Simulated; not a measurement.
# H7N3OSi: a spread of methods and bases, part 2 of 2

Gaussian basis; the settings change from run to run. Earlier steps stand in the parts before.

## (7) B97/def2-mTZVPP

This run has atoms shaken by 0.08 Å, density fitting with cc-pVTZ-jkfit.

in.yaml

```yaml
crystal:
  periodic: [false, false, false]
  atoms:
    - {symbol: N, position_ang: [-0.840341, 1.480284, -0.204275]}
    - {symbol: Si, position_ang: [0.196892, 0.014335, 0.125794]}
    - {symbol: N, position_ang: [-0.839542, -0.846910, 1.058028]}
    - {symbol: N, position_ang: [0.729622, -0.521423, -1.358216]}
    - {symbol: O, position_ang: [1.461973, 0.136173, 1.041899]}
    - {symbol: H, position_ang: [-1.372739, 1.811217, 0.537773]}
    - {symbol: H, position_ang: [-0.535374, 1.958180, -0.813578]}
    - {symbol: H, position_ang: [-1.729956, -1.173020, 0.655908]}
    - {symbol: H, position_ang: [-0.567033, -1.594507, 1.863181]}
    - {symbol: H, position_ang: [0.178076, -0.417041, -2.249316]}
    - {symbol: H, position_ang: [1.350922, -1.327148, -1.500028]}
    - {symbol: H, position_ang: [2.142975, 0.457368, 0.777845]}
basis:
  gaussian: {orbitals: def2-mTZVPP, fitting: {mean_field: cc-pVTZ-jkfit}}
hamiltonian: {xc: {name: B97}}
output: {forces: true}
```

Run with:

```console
$ dft run in.yaml --threads 4 --pin off --events-out ev --progress --plain --max-ram 10444MiB
```

Log, shortened:

```text
Functional definition: B97
  name "B97"
  cite "Becke, J. Chem. Phys. 107, 8554 (1997) doi:10.1063/1.475007"
[...]
      + integral(e_c_pw_opposite_spin*poly(b97_u_opposite, cos0, cos1, cos2))
647 factors; integrals over basis functions are off by at most 2.2e-1 eV
[...]
mean field -14509.38752366 eV, -533.2101566782 hartree, gradient 5.2e-5 eV, S^2 0.000000; 0 other end points of the search recorded, 0 dependent functions left out
[...]
reference -14509.38754443 eV, -533.2101574417 hartree; 25, 25 occupied and 133, 133 virtual orbitals, 647 factors
Total energy: -14509.38754443 eV, -533.2101574417 hartree
Atom 0 at    -0.840341     1.480284    -0.204275 Å, force    -2.302984   -11.469144     8.915687 eV/Å
Atom 1 at     0.196892     0.014335     0.125794 Å, force    -3.098578     2.736028    -1.364523 eV/Å
Atom 2 at    -0.839542    -0.846910     1.058028 Å, force    -1.973349    -4.738060     4.112402 eV/Å
Atom 3 at     0.729622    -0.521423    -1.358216 Å, force     0.128914    -0.875251    -3.817266 eV/Å
Atom 4 at     1.461973     0.136173     1.041899 Å, force   -10.339485    -5.734749     6.868046 eV/Å
Atom 5 at    -1.372739     1.811217     0.537773 Å, force    -0.836122     0.999090     1.060303 eV/Å
Atom 6 at    -0.535374     1.958180    -0.813578 Å, force     4.677411     9.254325   -10.325725 eV/Å
Atom 7 at    -1.729956    -1.173020     0.655908 Å, force     0.656891     0.390081     0.300707 eV/Å
Atom 8 at    -0.567033    -1.594507     1.863181 Å, force    -0.585954     2.618302    -2.805899 eV/Å
Atom 9 at     0.178076    -0.417041    -2.249316 Å, force     0.687163    -0.012416     1.580446 eV/Å
Atom 10 at     1.350922    -1.327148    -1.500028 Å, force    -0.327116     0.627166     0.432162 eV/Å
Atom 11 at     2.142975     0.457368     0.777845 Å, force    13.313208     6.204629    -4.956341 eV/Å
Dipole moment:     0.091590    -0.211940    -0.259569 e Å
```

Run time: 3.4 s. Hardware: 4 threads of Arm Neoverse V1, shared host; peak memory 0.28 GiB.

Largest force 15.502 eV/Å, dipole 1.67 D.

## (8) r2SCAN50/def2-SVP

This run has multiplicity 3, atoms shaken by 0.03 Å, D4 dispersion.

in.yaml

```yaml
crystal:
  periodic: [false, false, false]
  atoms:
    - {symbol: N, position_ang: [-0.807289, 1.413449, -0.286327]}
    - {symbol: Si, position_ang: [0.095822, 0.048477, 0.144670]}
    - {symbol: N, position_ang: [-0.925614, -0.981585, 1.109278]}
    - {symbol: N, position_ang: [0.695878, -0.447888, -1.314180]}
    - {symbol: O, position_ang: [1.452194, 0.123474, 1.122519]}
    - {symbol: H, position_ang: [-1.393159, 1.834813, 0.522966]}
    - {symbol: H, position_ang: [-0.477124, 2.035669, -0.973961]}
    - {symbol: H, position_ang: [-1.796077, -1.218445, 0.828651]}
    - {symbol: H, position_ang: [-0.513341, -1.612345, 1.762854]}
    - {symbol: H, position_ang: [0.030358, -0.537989, -2.136421]}
    - {symbol: H, position_ang: [1.311470, -1.202243, -1.462024]}
    - {symbol: H, position_ang: [2.152412, 0.513854, 0.653205]}
basis:
  gaussian: {orbitals: def2-SVP}
magnetization: {spin_polarized: true, initial_magnetization: 2}
hamiltonian: {xc: {name: r2SCAN50}, dispersion: d4}
```

Same command.

Log, shortened:

```text
Functional definition: r2SCAN50
  name "r2SCAN50"
  cite "Bursch, Neugebauer, Ehlert & Grimme, J. Chem. Phys. 156, 134105 (2022) doi:10.1063/5.0086040"
  cite "Furness, Kaplan, Ning, Perdew & Sun, J. Phys. Chem. Lett. 11, 8208 (2020) doi:10.1021/acs.jpclett.0c02405"
  cite "Furness, Kaplan, Ning, Perdew & Sun, J. Phys. Chem. Lett. 11, 9248 (2020) doi:10.1021/acs.jpclett.0c03077"
  parent r2scan
[...]
1086 factors; integrals over basis functions are off by at most 1.2e-3 eV
[...]
mean field -14491.83650196 eV, -532.5651685274 hartree, gradient 1.9e-5 eV, S^2 2.010095; 0 other end points of the search recorded, 0 dependent functions left out
reference -14491.83650930 eV, -532.5651687973 hartree; 26, 24 occupied and 83, 85 virtual orbitals, 1086 factors
Total energy: -14491.91773794 eV, -532.5681538945 hartree
```

Wall time 4.8 s (4 threads of Arm Neoverse V1, shared host); peak memory 0.37 GiB.

⟨S²⟩ 2.010.

## (9) r2SCAN0/def2-SVP

This run has multiplicity 3, atoms shaken by 0.03 Å.

in.yaml

```yaml
crystal:
  periodic: [false, false, false]
  atoms:
    - {symbol: N, position_ang: [-0.825523, 1.415032, -0.220241]}
    - {symbol: Si, position_ang: [0.087288, 0.026342, 0.192518]}
    - {symbol: N, position_ang: [-0.896000, -0.995018, 1.144272]}
    - {symbol: N, position_ang: [0.700858, -0.465173, -1.325281]}
    - {symbol: O, position_ang: [1.422546, 0.108203, 1.107274]}
    - {symbol: H, position_ang: [-1.374608, 1.849232, 0.471969]}
    - {symbol: H, position_ang: [-0.433676, 2.024177, -0.935172]}
    - {symbol: H, position_ang: [-1.801953, -1.227237, 0.855283]}
    - {symbol: H, position_ang: [-0.461029, -1.575450, 1.805314]}
    - {symbol: H, position_ang: [0.097352, -0.534948, -2.157142]}
    - {symbol: H, position_ang: [1.409835, -1.217107, -1.470323]}
    - {symbol: H, position_ang: [2.213066, 0.508591, 0.652806]}
basis:
  gaussian: {orbitals: def2-SVP}
magnetization: {spin_polarized: true, initial_magnetization: 2}
hamiltonian: {xc: {name: r2SCAN0}}
```

Same command.

Log, shortened:

```text
Functional definition: r2SCAN0
  name "r2SCAN0"
  cite "Bursch, Neugebauer, Ehlert & Grimme, J. Chem. Phys. 156, 134105 (2022) doi:10.1063/5.0086040"
  cite "Furness, Kaplan, Ning, Perdew & Sun, J. Phys. Chem. Lett. 11, 8208 (2020) doi:10.1021/acs.jpclett.0c02405"
  cite "Furness, Kaplan, Ning, Perdew & Sun, J. Phys. Chem. Lett. 11, 9248 (2020) doi:10.1021/acs.jpclett.0c03077"
  parent r2scan
[...]
1087 factors; integrals over basis functions are off by at most 9.7e-4 eV
[...]
mean field -14493.32053286 eV, -532.6197056571 hartree, gradient 7.4e-5 eV, S^2 2.008992; 0 other end points of the search recorded, 0 dependent functions left out
reference -14493.32054352 eV, -532.6197060488 hartree; 26, 24 occupied and 83, 85 virtual orbitals, 1087 factors
Total energy: -14493.32054352 eV, -532.6197060488 hartree
```

Run time: 6 s. Hardware: 4 threads of Arm Neoverse V1, shared host; peak memory 0.37 GiB.

⟨S²⟩ 2.009.

## (10) wB97M-V/cc-pVTZ-DK

in.yaml

```yaml
crystal:
  periodic: [false, false, false]
  atoms:
    - {symbol: N, position_ang: [-0.804956, 1.399737, -0.228383]}
    - {symbol: Si, position_ang: [0.117968, 0.016612, 0.152765]}
    - {symbol: N, position_ang: [-0.895555, -0.951207, 1.125022]}
    - {symbol: N, position_ang: [0.710371, -0.483340, -1.382851]}
    - {symbol: O, position_ang: [1.455374, 0.134642, 1.113213]}
    - {symbol: H, position_ang: [-1.378012, 1.830607, 0.477305]}
    - {symbol: H, position_ang: [-0.487183, 2.063116, -0.914470]}
    - {symbol: H, position_ang: [-1.813965, -1.223763, 0.821803]}
    - {symbol: H, position_ang: [-0.498765, -1.602379, 1.780337]}
    - {symbol: H, position_ang: [0.076739, -0.514028, -2.165525]}
    - {symbol: H, position_ang: [1.371568, -1.241813, -1.432927]}
    - {symbol: H, position_ang: [2.223418, 0.516815, 0.687611]}
basis:
  gaussian: {orbitals: cc-pVTZ-DK}
hamiltonian: {xc: {name: wB97M-V}}
output: {forces: true}
```

Same command.

Log:

```text
Functional definition: wB97M-V
  name "wB97M-V"
  cite "Mardirossian & Head-Gordon, J. Chem. Phys. 144, 214110 (2016) doi:10.1063/1.4952647"
  cite "Becke, J. Chem. Phys. 107, 8554 (1997) doi:10.1063/1.475007"
  cite "Vydrov & Van Voorhis, J. Chem. Phys. 133, 244103 (2010) doi:10.1063/1.3521275"
  # Of w^i u^j: cxij and so on, Table III.
  parameter omega = 0.3/bohr
  parameter cx = 0.15
  parameter cx01 = 1.007
  parameter cx10 = 0.259
  parameter css00 = 0.443
  parameter css04 = -1.437
  parameter css10 = -4.535
  parameter css20 = -3.390
  parameter css43 = 4.278
  parameter cos00 = 1.000
  parameter cos10 = 1.358
  parameter cos20 = 2.924
  parameter cos21 = -8.812
  parameter cos60 = -1.390
  parameter cos61 = 9.142
  parameter b = 6.0
  parameter c = 0.01
  gx(w, u) = 1 - cx + cx01*u + cx10*w
  gss(w, u) = css00 + css04*u^4 + css10*w + css20*w^2 + css43*w^4*u^3
  gos(w, u) = cos00 + cos10*w + (cos20 + cos21*u)*w^2 + (cos60 + cos61*u)*w^6
  exchange = spin_sum(e_x_unif_sr(omega)*gx(b97_w, b97_u_x)) + cx*exact_x_sr(omega) + exact_x_lr(omega)
  correlation = spin_sum(e_c_pw_mod_same_spin*gss(b97_w, b97_u_same))
      + integral(e_c_pw_mod_opposite_spin*gos(b97_w_opposite, b97_u_opposite)) + vv10(b, c)
1406 factors; their error is unknown
307 factors; integrals over basis functions are off by at most 6.9e-6 eV
mean field evaluation 1: about -14521.0207 eV, gradient 8.5e1 eV
mean field evaluation 2: about -14523.1416 eV, gradient 7.8e1 eV
mean field evaluation 4: about -14533.3227 eV, gradient 2.6e0 eV
mean field evaluation 8: about -14533.3352 eV, gradient 5.8e-2 eV
mean field evaluation 16: about -14533.3317 eV, gradient 7.6e-5 eV
mean field -14533.33172114 eV, -534.0900897060 hartree, gradient 1.6e-5 eV, S^2 0.000000; 0 other end points of the search recorded, 0 dependent functions left out
the calculation of the forces begins
reference -14533.33177046 eV, -534.0900915183 hartree; 25, 25 occupied and 227, 227 virtual orbitals, 1406 factors
Total energy: -14533.33177046 eV, -534.0900915183 hartree
Relativity: scalar
Atom 0 at    -0.804956     1.399737    -0.228383 Å, force    -0.136243     0.188104    -0.051793 eV/Å
Atom 1 at     0.117968     0.016612     0.152765 Å, force    -0.072322    -0.012658    -0.088686 eV/Å
Atom 2 at    -0.895555    -0.951207     1.125022 Å, force    -0.134131    -0.126754     0.140788 eV/Å
Atom 3 at     0.710371    -0.483340    -1.382851 Å, force     0.079767    -0.062941    -0.200512 eV/Å
Atom 4 at     1.455374     0.134642     1.113213 Å, force     0.244637     0.023037     0.208448 eV/Å
Atom 5 at    -1.378012     1.830607     0.477305 Å, force     0.015170     0.002726    -0.013713 eV/Å
Atom 6 at    -0.487183     2.063116    -0.914470 Å, force    -0.004352    -0.002526     0.018099 eV/Å
Atom 7 at    -1.813965    -1.223763     0.821803 Å, force     0.012989    -0.007481     0.010121 eV/Å
Atom 8 at    -0.498765    -1.602379     1.780337 Å, force    -0.014131    -0.000239    -0.018091 eV/Å
Atom 9 at     0.076739    -0.514028    -2.165525 Å, force     0.012760    -0.010514     0.013647 eV/Å
Atom 10 at     1.371568    -1.241813    -1.432927 Å, force    -0.016304     0.005596    -0.005703 eV/Å
Atom 11 at     2.223418     0.516815     0.687611 Å, force     0.012160     0.003652    -0.012604 eV/Å
Dipole moment:    -0.037896    -0.053866    -0.284008 e Å
```

Wall time 12 s (4 threads of Arm Neoverse V1, shared host); peak memory 0.93 GiB.

Largest force 0.322 eV/Å, dipole 1.40 D.

## (11) The runs in one table

```csv
level,charge,multiplicity,geometry,functions,energy (eV),time
B97/cc-pVTZ-DK,0,1,relaxed,252,-14532.993,5.5 s
PBE/x2c-TZVPPall,1,2,relaxed,264,-14516.700,14 s
wB97/def2-TZVPP,0,1,relaxed,264,-14515.256,7 s
B3LYP5/cc-pVDZ,0,1,relaxed,109,-14507.712,1.1 s
B2PLYP/def2-mTZVP,-1,2,relaxed,124,-14503.355,8.5 s
B97/def2-mTZVPP,0,1,shaken,158,-14509.388,3.4 s
r2SCAN50/def2-SVP,0,3,shaken,109,-14491.918,4.8 s
r2SCAN0/def2-SVP,0,3,shaken,109,-14493.321,6 s
wB97M-V/cc-pVTZ-DK,0,1,relaxed,252,-14533.332,12 s
```

## (12) Summary of results

This closing draws on all 2 parts.

| quantity | value |
| --- | --- |
| runs | 9 |
| quickest | B3LYP5/cc-pVDZ, 1.1 s |
| slowest | PBE/x2c-TZVPPall, 14 s |
| spread of total energies, same state and geometry | 25.6 eV |
| dipole, same state and geometry | 1.40 to 1.47 D |

In words: PBE/x2c-TZVPPall took 12 times as long as B3LYP5/cc-pVDZ. The jobs differ in tasks and options as well as level. Total energies at one charge and spin differ by 26 eV between levels, so only differences within one level mean anything. Some of these runs are scalar-relativistic and others not, which shifts the totals of all-electron atoms past neon by eV; core potentials, where a basis has them, take the core out of the total altogether. At the PBE0-D4/def2-TZVP geometry and in the same state, runs without warnings or point charges leave forces up to 0.32 eV/Å (wB97M-V/cc-pVTZ-DK), against 15.5 eV/Å where the atoms were moved.
